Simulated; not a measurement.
# TiSi: structure and electronic properties, part 3 of 3

This session takes TiSi and sets out to relax cell and atoms and see how the gap depends on the functional.

unnamed code; DFT PBE, scalar-relativistic, plane waves, PAW. Steps at another level of theory say so in their titles or inputs.

## 4. Level of theory: HSE06

Input file input.yaml:

```yaml
crystal:
  lattice:
    - [6.5316152276, 0.0, 0.0]
    - [0.0, 3.6496798984, 0.0]
    - [0.0, 0.0, 5.0079451029]
  atoms:
    - { symbol: Ti, position: [0.6761375937, 0.25, 0.3711230097] }
    - { symbol: Ti, position: [0.3238624063, 0.75, 0.6288769903] }
    - { symbol: Ti, position: [0.8238624063, 0.75, 0.8711230097] }
    - { symbol: Ti, position: [0.1761375937, 0.25, 0.1288769903] }
    - { symbol: Si, position: [0.5441529981, 0.25, 0.8541902001] }
    - { symbol: Si, position: [0.4558470019, 0.75, 0.1458097999] }
    - { symbol: Si, position: [0.9558470019, 0.75, 0.3541902001] }
    - { symbol: Si, position: [0.0441529981, 0.25, 0.6458097999] }
basis:
  ecutwfc: 420
kpoints:
  mp_grid: { grid: [4, 8, 6] }
  band_path:
    path:
      - [[0.0, 0.0, 0.0], [0.5, 0.0, 0.0], [0.5, 0.5, 0.0], [0.0, 0.5, 0.0], [0.0, 0.0, 0.0], [0.0, 0.0, 0.5], [0.5, 0.0, 0.5], [0.5, 0.5, 0.5], [0.0, 0.5, 0.5], [0.0, 0.0, 0.5]]
      - [[0.5, 0.0, 0.0], [0.5, 0.0, 0.5]]
      - [[0.0, 0.5, 0.0], [0.0, 0.5, 0.5]]
      - [[0.5, 0.5, 0.0], [0.5, 0.5, 0.5]]
    npoints: 4
hamiltonian:
  xc: hse06
scf:
  occupations: { method: gaussian, width: 0.1 }
output:
  forces: true
  stress: true
  eigenvalues: true
  populations: true
  dos: { projected: true, de: 0.02 }
  bader: false
  write_density: true
  write_potential: true
  elf: true
  volumetric_format: npy
```

The run is started by

```
$ dft run input.yaml --threads 2 --pin off --max-ram 5120MiB --backend cpu --events-out ev --progress --plain --runs-dir out
```

Output:

```text
Warning: output.stress: scf.convergence.dr2_threshold = 1e-7 eV (the SCF's general default) is looser than the 8e-10 eV advised for a printed stress (1e-10 eV for each atom of the cell: 8). What an SCF threshold leaves in a stress goes as its square root, and in the free energy as the threshold itself, and one threshold admits the most on a small cell: of the crystals measured, under no hybrid functional and no lock of the moments, on runs that ended without the residual-converged pass, on stresses that held no estimate of that error, the worst erred by over 100 MPa in a component at 1e-7 eV an atom and by under 5 at 1e-10. Set scf.convergence.dr2_threshold to 8e-10 eV or tighter. The threshold is an SCF's pass mark: one that does not reach it within its budget of iterations ends unconverged, or closes short of it on a stop that the run arms, and scf.convergence.dr2_threshold's page says what that costs each kind of run
Warning: output.stress: scf.exx.energy_threshold = 1e-6 eV is looser than the 8e-8 eV advised for a stress under a hybrid functional (1e-8 eV for each atom of the cell: 8). Every SCF of the exchange loop can meet its threshold on dr2 while the loop round them stops early: no threshold on dr2 bounds what that leaves in the stress. Set scf.exx.energy_threshold to 8e-8 eV or tighter. The threshold is the loop's pass mark: a loop that does not reach it within its budget of cycles ends unconverged, and scf.exx.energy_threshold's page has the law
Warning: RAYON_NUM_THREADS=2 ignored (pool sized by the plan → 2); use --threads N
Engine: dft, x86_64-unknown-linux-gnu
Pseudopotentials: kind: paw
Pseudopotential: Ti, paw, valence charge 12, recommended cutoff 420 eV (normal), Ti.paw
Pseudopotential: Si, paw, valence charge 4, recommended cutoff 420 eV (normal), Si.paw
Functional definition: HSE06
  parameter a = 0.25
  parameter omega = 0.11/bohr
  exchange = pbe_x - a*pbe_x_sr(omega) + a*exact_x_sr(omega)
  correlation = pbe_c
Crystal: 8 atoms, lattice volume = 119.381 Å³
Basis set: ecut = 420 eV, 2317 PW (Γ), exchange–correlation on 90×50×72 points (8 copies of the dense FFT grid, shifted against one another)
Bands: 40, of which v1, the nominal top of the filled ones, is band 32 counted from 1 (31 counted from 0)
Symmetry: 8 space group operations
Space group: Pnma (ITA 62), of the structure as read, at distance tolerance 4.9e-5 Å
k-points: 60 of 192
Non-local potential: Ti, projectors of the file, l = 0: 3, l = 1: 2, l = 2: 3, l = 3: 1
Non-local potential: Si, projectors of the file, l = 0: 2, l = 1: 2, l = 2: 2
PAW form: soft (Blöchl's): semilocal exchange-correlation on the pseudo side does not see the compensation charge
PAW frozen core: Ti, regenerated for the run's functional, and the local potential with it (the file was generated under x = pbe(κ = 0.804, μ = 0.2195149727645171), c = pbe(β = 0.06672455060314922))
PAW frozen core: Si, regenerated for the run's functional, and the local potential with it (the file was generated under x = pbe(κ = 0.804, μ = 0.2195149727645171), c = pbe(β = 0.06672455060314922))
PAW one-centre angular grid: Ti, 590 points (default); XC on 64 Gauss nodes
PAW one-centre angular grid: Si, 110 points (default); XC on 64 Gauss nodes
Initial density: superposition of atomic densities (neutral atoms: chi_scale 0, normalization atom), corrected by the library's trained network
Initial wavefunctions: pseudopotential atomic-orbital guess
Functional: x = pbe(κ = 0.804, μ = 0.2195149727645171), c = pbe(β = 0.06672455060314922), warm-up for x = pbe(κ = 0.804, μ = 0.2195149727645171) + 0.25 (exact − pbe) at short range (hse, ω = 0.20786987370883472 Å⁻¹), c = pbe(β = 0.06672455060314922); HSE06 as pw.x's `hse` composes it (authors' and Libxc's form: `xc: wpbeh`)
SCF iter   1: F=—  HF=-12548.090186 eV  |F-HF|=—  |Δ(HF+E_count)|=         —  Δρ=4.56e-3  dr2=2.86e-2  ethr=1.77e-3  ⟨swp⟩=5.5  Hψ=10546  notcnv=0
preconditioner: auto → Kerker (q_TF=auto, 2.459 Å⁻¹)  [metal: Δε(μ)=0.055 eV  Ē_g=5.257 eV  σ=0.100 eV  W_gap=0.30  n_scr=32 (ndim 8)  ℏωp=19.2 eV  f_vac=0.000  D(μ)=2.52/eV (n_scr^D=12)]
SCF iter   2: F=—  HF=-12548.089668 eV  |F-HF|=—  |Δ(HF+E_count)|=   5.18e-4  Δρ=2.29e-3  dr2=6.77e-3  ethr=4.47e-5  ⟨swp⟩=4.6  Hψ=6563  notcnv=0  defer=2
SCF iter   3: F=—  HF=-12548.088398 eV  |F-HF|=—  |Δ(HF+E_count)|=   1.27e-3  Δρ=6.93e-4  dr2=9.75e-4  ethr=1.06e-5  ⟨swp⟩=3.3  Hψ=4887  notcnv=0  defer=2
iter 4 solved again at ethr=1.07e-7 eV; its pass at ethr=1.52e-6 eV (dr2=6.85e-5 eV) is discarded
SCF iter   4: F=—  HF=-12548.088385 eV  |F-HF|=—  |Δ(HF+E_count)|=   1.31e-5  Δρ=2.49e-4  dr2=7.11e-5  ethr=1.07e-7  ⟨swp⟩=3.1  Hψ=10816  notcnv=0  defer=1
SCF iter   5: F=—  HF=-12548.088369 eV  |F-HF|=—  |Δ(HF+E_count)|=   1.64e-5  Δρ=5.33e-5  dr2=4.15e-6  ethr=1.07e-7  ⟨swp⟩=3.5  Hψ=4974  notcnv=0
SCF iter   6: F=—  HF=-12548.088369 eV  |F-HF|=—  |Δ(HF+E_count)|=   3.65e-7  Δρ=2.54e-5  dr2=1.06e-6  ethr=6.48e-9  ⟨swp⟩=4.9  Hψ=6446  notcnv=0
SCF iter   7: F=—  HF=-12548.088369 eV  |F-HF|=—  |Δ(HF+E_count)|=   2.20e-7  Δρ=5.18e-6  dr2=4.34e-8  ethr=1.66e-9  ⟨swp⟩=4.0  Hψ=5196  notcnv=0
SCF iter   8: F=—  HF=-12548.088369 eV  |F-HF|=—  |Δ(HF+E_count)|=   7.50e-9  Δρ=2.92e-6  dr2=1.36e-8  ethr=6.78e-11  ⟨swp⟩=5.0  Hψ=7298  notcnv=0
SCF iter   9: F=—  HF=-12548.088369 eV  |F-HF|=—  |Δ(HF+E_count)|=   2.83e-9  Δρ=1.05e-6  dr2=1.79e-9  ethr=2.12e-11  ⟨swp⟩=3.0  Hψ=4781  notcnv=0
[... 1 line left out ...]
SCF 1 converged in 10 iterations: F = -12548.088369 eV  dr2 = 1.44e-10
Initial density: handed on by an earlier stage of this run
Initial wavefunctions: those handed on with the density
Functional: x = pbe(κ = 0.804, μ = 0.2195149727645171) + 0.25 (exact − pbe) at short range (hse, ω = 0.20786987370883472 Å⁻¹), c = pbe(β = 0.06672455060314922); HSE06 as pw.x's `hse` composes it (authors' and Libxc's form: `xc: wpbeh`)
Exchange kernel: α = 0.2500, screened, ω = 0.2079 Å⁻¹, Wigner–Seitz truncation, v(0) = 1046.9163 eV·Å³, q-mesh 4×8×6, nearest image of the exchange supercell L = 26.13 Å, pair-density grid 30×18×24, without the augmentation charges, whose exchange is taken in its separable form by FFT convolution over the k-point mesh (sized by the pseudopotential files, 45×25×36 at the most), smooth part of the exact exchange by density-matrix convolution
Frozen-core exchange: fock
[... 2 lines left out ...]
eigensolver tolerance schedule calibrated: the retry pair's looser diagonalisation under-reported the residual by θ = 0.76 (0.29/decade); ethr = c·dr2/N_el runs at the constant in force after the calibration composes with the one it found (an armed cap, an earlier calibration), c = 1.2e-2
preconditioner: auto → Kerker (q_TF=auto, 2.459 Å⁻¹)  [metal: Δε(μ)=0.003 eV  Ē_g=6.734 eV  σ=0.100 eV  W_gap=0.02  n_scr=32 (ndim 8)  ℏωp=19.2 eV  f_vac=0.000  D(μ)=1.74/eV (n_scr^D=8)]
[... 6 lines left out ...]
SCF 2 stopped early in 7 iterations: F = -12547.725486 eV  dr2 = 9.18e-6
  Residual-converged pass: ⟨swp⟩=3.4  Hψ=6249  notcnv=0  max |occ|·‖R‖ = 6.7e-6 eV (tolerance 6.7e-6 eV)  dr2=9.18e-6  dr2_onsite=6.29e-7  max |Δocc| = 5.0e-9
hybrid outer 1: dexx = +6.584e-2 eV, tail = 2.30e-4 eV
Exchange kernel: α = 0.2500, screened, ω = 0.2079 Å⁻¹, Wigner–Seitz truncation, v(0) = 1046.9163 eV·Å³, q-mesh 4×8×6, nearest image of the exchange supercell L = 26.13 Å, pair-density grid 30×18×24, without the augmentation charges, whose exchange is taken in its separable form by FFT convolution over the k-point mesh (sized by the pseudopotential files, 45×25×36 at the most), smooth part of the exact exchange by density-matrix convolution
Frozen-core exchange: fock
[... 1 line left out ...]
preconditioner: auto → Kerker (q_TF=auto, 2.459 Å⁻¹)  [metal: Δε(μ)=0.059 eV  Ē_g=6.461 eV  σ=0.100 eV  W_gap=0.30  n_scr=32 (ndim 8)  ℏωp=19.2 eV  f_vac=0.000  D(μ)=1.38/eV (n_scr^D=4)]
[... 4 lines left out ...]
SCF iter   6: F=—  HF=-12547.724298 eV  |F-HF|=—  |Δ(HF+E_count)|=   2.00e-7  Δρ=5.41e-6  dr2=2.12e-8  ethr=9.02e-11  ⟨swp⟩=5.5  Hψ=7331  notcnv=0  defer=7
SCF iter   7: F=—  HF=-12547.724298 eV  |F-HF|=—  |Δ(HF+E_count)|=   3.93e-9  Δρ=1.38e-6  dr2=7.30e-9  ethr=2.43e-11  ⟨swp⟩=2.4  Hψ=4458  notcnv=0  defer=2
SCF iter   8: F=—  HF=-12547.724298 eV  |F-HF|=—  |Δ(HF+E_count)|=   2.16e-8  Δρ=1.92e-6  dr2=1.73e-9  ethr=3.22e-12  ⟨swp⟩=5.3  Hψ=8553  notcnv=0  defer=2
SCF iter   9: F=—  HF=-12547.724298 eV  |F-HF|=—  |Δ(HF+E_count)|=  4.95e-10  Δρ=1.03e-7  dr2=1.24e-9  ethr=2.05e-12  ⟨swp⟩=2.2  Hψ=4358  notcnv=0
SCF iter  10: F=—  HF=-12547.724298 eV  |F-HF|=—  |Δ(HF+E_count)|=   3.90e-9  Δρ=9.69e-7  dr2=6.76e-10  ethr=1.34e-12 (applied; sched 1.00e-12)  ⟨swp⟩=5.4  Hψ=6595  notcnv=0
SCF iter  11: F=-12547.724298 eV  HF=-12547.724298 eV  |F-HF|=6.73e-11  |Δ(HF+E_count)|=   6.93e-9  Δρ=5.20e-7  dr2=1.88e-10  ethr=1.13e-12 (applied; sched 1.00e-12)  ⟨swp⟩=5.2  Hψ=5615  notcnv=0
SCF 3 converged in 11 iterations: F = -12547.724298 eV  dr2 = 1.88e-10
  Residual-converged pass: ⟨swp⟩=3.1  Hψ=5328  notcnv=0  max |occ|·‖R‖ = 2.7e-7 eV (tolerance 2.7e-7 eV)  dr2=1.88e-10  dr2_onsite=4.05e-11  max |Δocc| = 1.5e-12
hybrid outer 2: dexx = +1.026e-4 eV, tail = 3.24e-7 eV, Δε = 6.49e-3 eV (about 2.19e-4 eV left of the loop's levels), ΔF = 7.00e-3 eV/Å (tail 1.62e-3)
Exchange kernel: α = 0.2500, screened, ω = 0.2079 Å⁻¹, Wigner–Seitz truncation, v(0) = 1046.9163 eV·Å³, q-mesh 4×8×6, nearest image of the exchange supercell L = 26.13 Å, pair-density grid 30×18×24, without the augmentation charges, whose exchange is taken in its separable form by FFT convolution over the k-point mesh (sized by the pseudopotential files, 45×25×36 at the most), smooth part of the exact exchange by density-matrix convolution
Frozen-core exchange: fock
SCF iter   1: F=—  HF=-12547.724293 eV  |F-HF|=—  |Δ(HF+E_count)|=         —  Δρ=5.32e-6  dr2=2.15e-8  ethr=2.43e-9  ⟨swp⟩=8.9  Hψ=7487  notcnv=0
preconditioner: auto → Kerker (q_TF=auto, 2.459 Å⁻¹)  [metal: Δε(μ)=0.060 eV  Ē_g=6.461 eV  σ=0.100 eV  W_gap=0.31  n_scr=32 (ndim 8)  ℏωp=19.2 eV  f_vac=0.000  D(μ)=1.37/eV (n_scr^D=4)]
SCF iter   2: F=—  HF=-12547.724293 eV  |F-HF|=—  |Δ(HF+E_count)|=   2.92e-7  Δρ=4.98e-6  dr2=1.60e-8  ethr=2.50e-11  ⟨swp⟩=5.8  Hψ=7260  notcnv=0  defer=20
SCF iter   3: F=—  HF=-12547.724293 eV  |F-HF|=—  |Δ(HF+E_count)|=   6.38e-8  Δρ=2.08e-6  dr2=6.88e-9  ethr=2.29e-11  ⟨swp⟩=5.3  Hψ=8206  notcnv=0  defer=2
SCF iter   4: F=-12547.724293 eV  HF=-12547.724293 eV  |F-HF|=3.86e-10  |Δ(HF+E_count)|=   1.36e-8  Δρ=6.21e-7  dr2=5.59e-10  ethr=9.24e-12  ⟨swp⟩=5.5  Hψ=6696  notcnv=0  defer=16
SCF 4 converged in 4 iterations: F = -12547.724293 eV  dr2 = 5.59e-10
  Residual-converged pass: ⟨swp⟩=3.5  Hψ=6003  notcnv=0  max |occ|·‖R‖ = 2.7e-7 eV (tolerance 2.7e-7 eV)  dr2=5.64e-10  dr2_onsite=5.88e-11  max |Δocc| = 3.9e-12
hybrid outer 3: dexx = +2.408e-7 eV, tail = 2.07e-9 eV, Δε = 1.58e-4 eV (about 9.00e-6 eV left of the loop's levels), ΔF = 1.38e-4 eV/Å (tail 8.41e-5)
NSCF: frozen V_eff on 52 k-points
hybrid SCF converged: 3 outer / 22 inner (+10 warm-up), last move |dexx| = 2.41e-7 eV, tail = 2.07e-9 eV
Stability not checked: this state was not tested for a lower state beside it, because the functional holds exact exchange (a hybrid, or Hartree-Fock), whose exchange loop this test does not read (fock_operator; see scf.lower_state_search)
Free energy (F): -12547.724293 eV
Frozen-core exchange: fock
Harris-Foulkes:  -12547.724293 eV  (|F-HF|=3.86e-10)
Internal energy: -12547.717433 eV  (E = F + TS)
E sigma→0 (E₀):  -12547.720863 eV
Entropy (-TS):   -0.006860 eV (-0.858 meV/atom)
Fermi energy:    12.967781 eV
--- Per-component energies (eV) ---
  E_band       = -691.640540
  E_kinetic    = 1262.999298
  E_local      = -3695.314142  (includes V_loc(G=0)·N_el)
  E_nonlocal   = 122.135915
  E_hartree    = 1554.107078
  E_xc         = -502.743646
  E_vxc        = -553.093305  (∫ρ·V_xc dr)
  E_exx        = -180.815020  (= α·E_x^exact, valence–valence)
  E_paw        = -6173.931268  (= ΣΔE_a)
  E_vpaw       = -574.951537  (= ΣTr[D̂ρ^β])
  E_aug_tail   = 0.000505  (compensation charges beyond the density's cutoff)
  E_ewald      = -4933.231934
  E_core_change = -0.924217  (= ΣΔE_core)
  E_smearing   = -0.006860  (= −TS)
  E_closure    = -0.000000  (closes the sum)
  Σ components = -12547.724293   (vs F -12547.724293, Δ=1.82e-12)
--- Forces (eV/Å), atoms counted from 1 ---
  atom   1  Ti    -0.05084839     0.00000000     0.03272668
  atom   2  Ti     0.05084839     0.00000000    -0.03272668
  atom   3  Ti     0.05084839     0.00000000     0.03272668
  atom   4  Ti    -0.05084839     0.00000000    -0.03272668
  atom   5  Si     0.00856985     0.00000000    -0.02549935
  atom   6  Si    -0.00856985     0.00000000     0.02549935
  atom   7  Si    -0.00856985     0.00000000    -0.02549935
  atom   8  Si     0.00856985    -0.00000000     0.02549935
  max |Σ_I F_I| component: 6.94e-18 eV/Å
--- Stress (GPa, compression-positive) ---
       -3.744066       0.000000       0.000000
        0.000000      -3.974059       0.000000
        0.000000       0.000000      -3.650792
  P = ⅓ Tr σ = -3.7896 GPa (-37.896 kbar)
--- Band table (eV; the first three rows and the last of 60) ---
  k-point 0: bands = ["-48.8144", "-48.7935", "-48.7813", "-48.7719", "-23.5886", "-23.5841", "-23.5473", "-23.5077", "-23.4967", "-23.4718", "-23.4418", "-23.4094", "-23.3881", "-23.3767", "-23.3730", "-23.3380", "-0.5850", "1.2390", "5.2272", "5.4156", "7.4638", "8.4112", "8.4770", "9.0119", "9.6214", "10.2138", "10.2792", "10.4932", "12.0610", "12.2574", "12.3843", "12.7689", "13.5080", "13.6729", "13.7240", "13.8493", "14.3118", "14.3553", "14.8464", "15.5995"]
  k-point 1: bands = ["-48.8123", "-48.7919", "-48.7838", "-48.7731", "-23.6006", "-23.5673", "-23.5269", "-23.5263", "-23.4912", "-23.4657", "-23.4375", "-23.4157", "-23.3960", "-23.3810", "-23.3726", "-23.3438", "-0.4367", "1.1887", "5.0541", "5.5846", "6.6659", "8.3765", "9.0128", "9.3388", "9.4136", "10.0647", "10.5042", "10.6819", "12.2370", "12.3434", "12.4453", "12.5643", "13.2607", "13.6872", "13.7496", "14.0517", "14.2043", "14.3851", "14.7642", "15.1920"]
  k-point 2: bands = ["-48.8066", "-48.7902", "-48.7878", "-48.7768", "-23.6013", "-23.5579", "-23.5384", "-23.4862", "-23.4759", "-23.4730", "-23.4324", "-23.4258", "-23.4154", "-23.3931", "-23.3710", "-23.3570", "-0.0301", "0.9659", "4.8303", "5.5474", "6.3039", "7.9245", "9.0747", "9.4988", "9.6444", "10.1330", "10.9389", "11.2050", "12.0107", "12.3543", "12.4364", "12.6554", "12.9254", "13.7646", "13.7891", "14.1835", "14.4610", "14.4870", "14.5590", "14.9826"]
  k-point 59: bands = ["-48.7870", "-48.7870", "-48.7870", "-48.7870", "-23.5852", "-23.5852", "-23.5852", "-23.5852", "-23.4691", "-23.4691", "-23.4691", "-23.4691", "-23.3739", "-23.3739", "-23.3739", "-23.3739", "3.1333", "3.1333", "3.1333", "3.1333", "7.2950", "7.2950", "7.2950", "7.2950", "10.0548", "10.0548", "10.0548", "10.0548", "11.2854", "11.2854", "11.2854", "11.2854", "14.6012", "14.6012", "14.6012", "14.6012", "15.3158", "15.3158", "15.3158", "15.3158"]
--- Löwdin populations: 8 sites ---
  site symbol       q [e]
     0     Ti     11.4614
     1     Ti     11.4614
     2     Ti     11.4614
     3     Ti     11.4614
     4     Si      4.3554
     5     Si      4.3554
     6     Si      4.3554
     7     Si      4.3554
  spilling = 0.011452 (of n_electrons = 64.000000)
```

Wall time 19 min (2 threads of AMD EPYC 9R45 (Zen 5), shared host); peak memory 4.2 GiB.

Site by site:

| atom | Löwdin electrons |
| --- | --- |
| Ti1 | 11.46 |
| Ti2 | 11.46 |
| Ti3 | 11.46 |
| Ti4 | 11.46 |
| Si5 | 4.36 |
| Si6 | 4.36 |
| Si7 | 4.36 |
| Si8 | 4.36 |

The Löwdin counts miss 0.73 of the 64 electrons, which the atomic orbitals do not span, so they are no charges.

From bands.tsv, the levels nearest the Fermi level at the path's corners, in eV from the Fermi level:

| point | band 29 | band 30 | band 31 | band 32 | band 33 | band 34 | band 35 | band 36 |
| --- | --- | --- | --- | --- | --- | --- | --- | --- |
| Γ | -0.91 | -0.71 | -0.58 | -0.20 | 0.54 | 0.70 | 0.76 | 0.88 |
| X | -1.08 | -1.08 | -0.53 | -0.53 | 0.56 | 0.56 | 0.69 | 0.69 |
| S | -2.23 | -2.23 | -2.23 | -2.23 | 2.23 | 2.23 | 2.23 | 2.23 |
| Y | -2.18 | -2.18 | -2.09 | -2.09 | 1.89 | 1.89 | 2.19 | 2.19 |
| Γ | -0.91 | -0.71 | -0.58 | -0.20 | 0.54 | 0.70 | 0.76 | 0.88 |
| Z | -1.04 | -1.04 | -0.55 | -0.55 | 0.52 | 0.52 | 1.05 | 1.05 |
| U | -1.05 | -1.05 | -1.01 | -1.01 | 0.62 | 0.62 | 0.89 | 0.89 |
| R | -1.68 | -1.68 | -1.68 | -1.68 | 1.63 | 1.63 | 1.63 | 1.63 |
| T | -0.77 | -0.77 | -0.49 | -0.49 | 0.00 | 0.00 | 0.91 | 0.91 |
| Z | -1.04 | -1.04 | -0.55 | -0.55 | 0.52 | 0.52 | 1.05 | 1.05 |
| X | -1.08 | -1.08 | -0.53 | -0.53 | 0.56 | 0.56 | 0.69 | 0.69 |
| U | -1.05 | -1.05 | -1.01 | -1.01 | 0.62 | 0.62 | 0.89 | 0.89 |
| Y | -2.18 | -2.18 | -2.09 | -2.09 | 1.89 | 1.89 | 2.19 | 2.19 |
| T | -0.77 | -0.77 | -0.49 | -0.49 | 0.00 | 0.00 | 0.91 | 0.91 |
| S | -2.23 | -2.23 | -2.23 | -2.23 | 2.23 | 2.23 | 2.23 | 2.23 |
| R | -1.68 | -1.68 | -1.68 | -1.68 | 1.63 | 1.63 | 1.63 | 1.63 |

Counts of states by energy window (eV from the Fermi level), total and by projection:

```csv
from,to,total,Ti 3d,Si 3p
-8,-7,1.34,0.25,0.36
-7,-6,0.85,0.13,0.50
-6,-5,2.74,0.49,1.66
-5,-4,3.66,0.85,2.33
-4,-3,4.77,1.51,2.83
-3,-2,4.20,2.33,1.55
-2,-1,4.80,3.58,0.86
-1,0,2.98,2.42,0.33
0,1,3.23,2.70,0.26
```

The solved bands begin to run out at 1.8 eV, so nothing above is shown.

A further 39 or so states lie below the table's range.

Density in a lattice plane of the grid's cell (edges 6.53 and 5.01 Å, at 0.250 of the third edge), which holds Ti and Si.

Ten even steps from '0' (0.06 e/Å³) to '9' (9.91 e/Å³):
```
000000000000000000000000
000000000000000000000000
000000000000000000000000
000000000000000000000000
000000000000000000000000
000000000000000000000000
000000000000000000000000
000000000000000122000000
000000000000002576300000
000000000000003799510000
000000000000002687300000
000232100000000232100000
002687410000000000000000
003799510000000000000000
002576300000000000000000
000122000000000000000000
```
Columns run along the first of these edges and rows up along the second, over one cell in 24 and 16 even steps from the bottom left corner. Atoms in the plane (fractional): Ti at (0.68, 0.37), Ti at (0.18, 0.13), Si at (0.54, 0.85), Si at (0.04, 0.65).

ELF in the same plane.

Values, 10 rows by 12 columns:
```
0.65 0.38 0.17 0.17 0.50 0.63 0.20 0.25 0.72 0.59 0.33 0.53
0.75 0.70 0.67 0.47 0.57 0.71 0.31 0.32 0.72 0.56 0.43 0.72
0.29 0.32 0.70 0.56 0.42 0.72 0.75 0.70 0.68 0.46 0.57 0.71
0.17 0.25 0.70 0.59 0.31 0.54 0.64 0.39 0.16 0.17 0.50 0.63
0.46 0.57 0.75 0.58 0.34 0.35 0.18 0.21 0.59 0.37 0.18 0.54
0.48 0.47 0.37 0.28 0.31 0.31 0.09 0.57 0.10 0.59 0.11 0.36
0.25 0.12 0.27 0.13 0.14 0.33 0.11 0.50 0.41 0.59 0.09 0.31
0.10 0.51 0.44 0.59 0.07 0.31 0.25 0.12 0.28 0.13 0.15 0.33
0.07 0.58 0.14 0.58 0.08 0.36 0.48 0.47 0.37 0.28 0.31 0.31
0.17 0.22 0.58 0.37 0.16 0.54 0.46 0.56 0.76 0.57 0.34 0.35
```
Columns run along the first of these edges and rows up along the second, over one cell in 12 and 10 even steps from the bottom left corner. Atoms in the plane (fractional): Ti at (0.68, 0.37), Ti at (0.18, 0.13), Si at (0.54, 0.85), Si at (0.04, 0.65).

Both are smooth fields of the valence electrons: close to the nuclei they are not physical.

The highest ELF values outside the cores: 0.81 beside Si, off the lines to its neighbours, 1.0 Å from Si; 0.73 on the Si–Si line, 1.2 Å from Si.

## 5. Results

What follows sums up all 3 parts. Changes of volume or cell count from the first structure of part 1.

```
                                                               quantity                                                                      value
                                                           relaxed cell  a = 6.532 Å, b = 3.650 Å, c = 5.008 Å, α = 90.00°, β = 90.00°, γ = 90.00°
                                                   space group (0.01 Å)                                                              Pnma (No. 62)
                                                                 volume                                                              14.92 Å³/atom
formation energy (elements from runs with the same settings, not shown)                                                              -0.77 eV/atom
                                                            gap (HSE06)                                                               none (metal)
                                      states at the Fermi level (HSE06)                                                       0.33 per eV per cell
```

In words: The relaxed volume is 1.1 % larger than at the start.
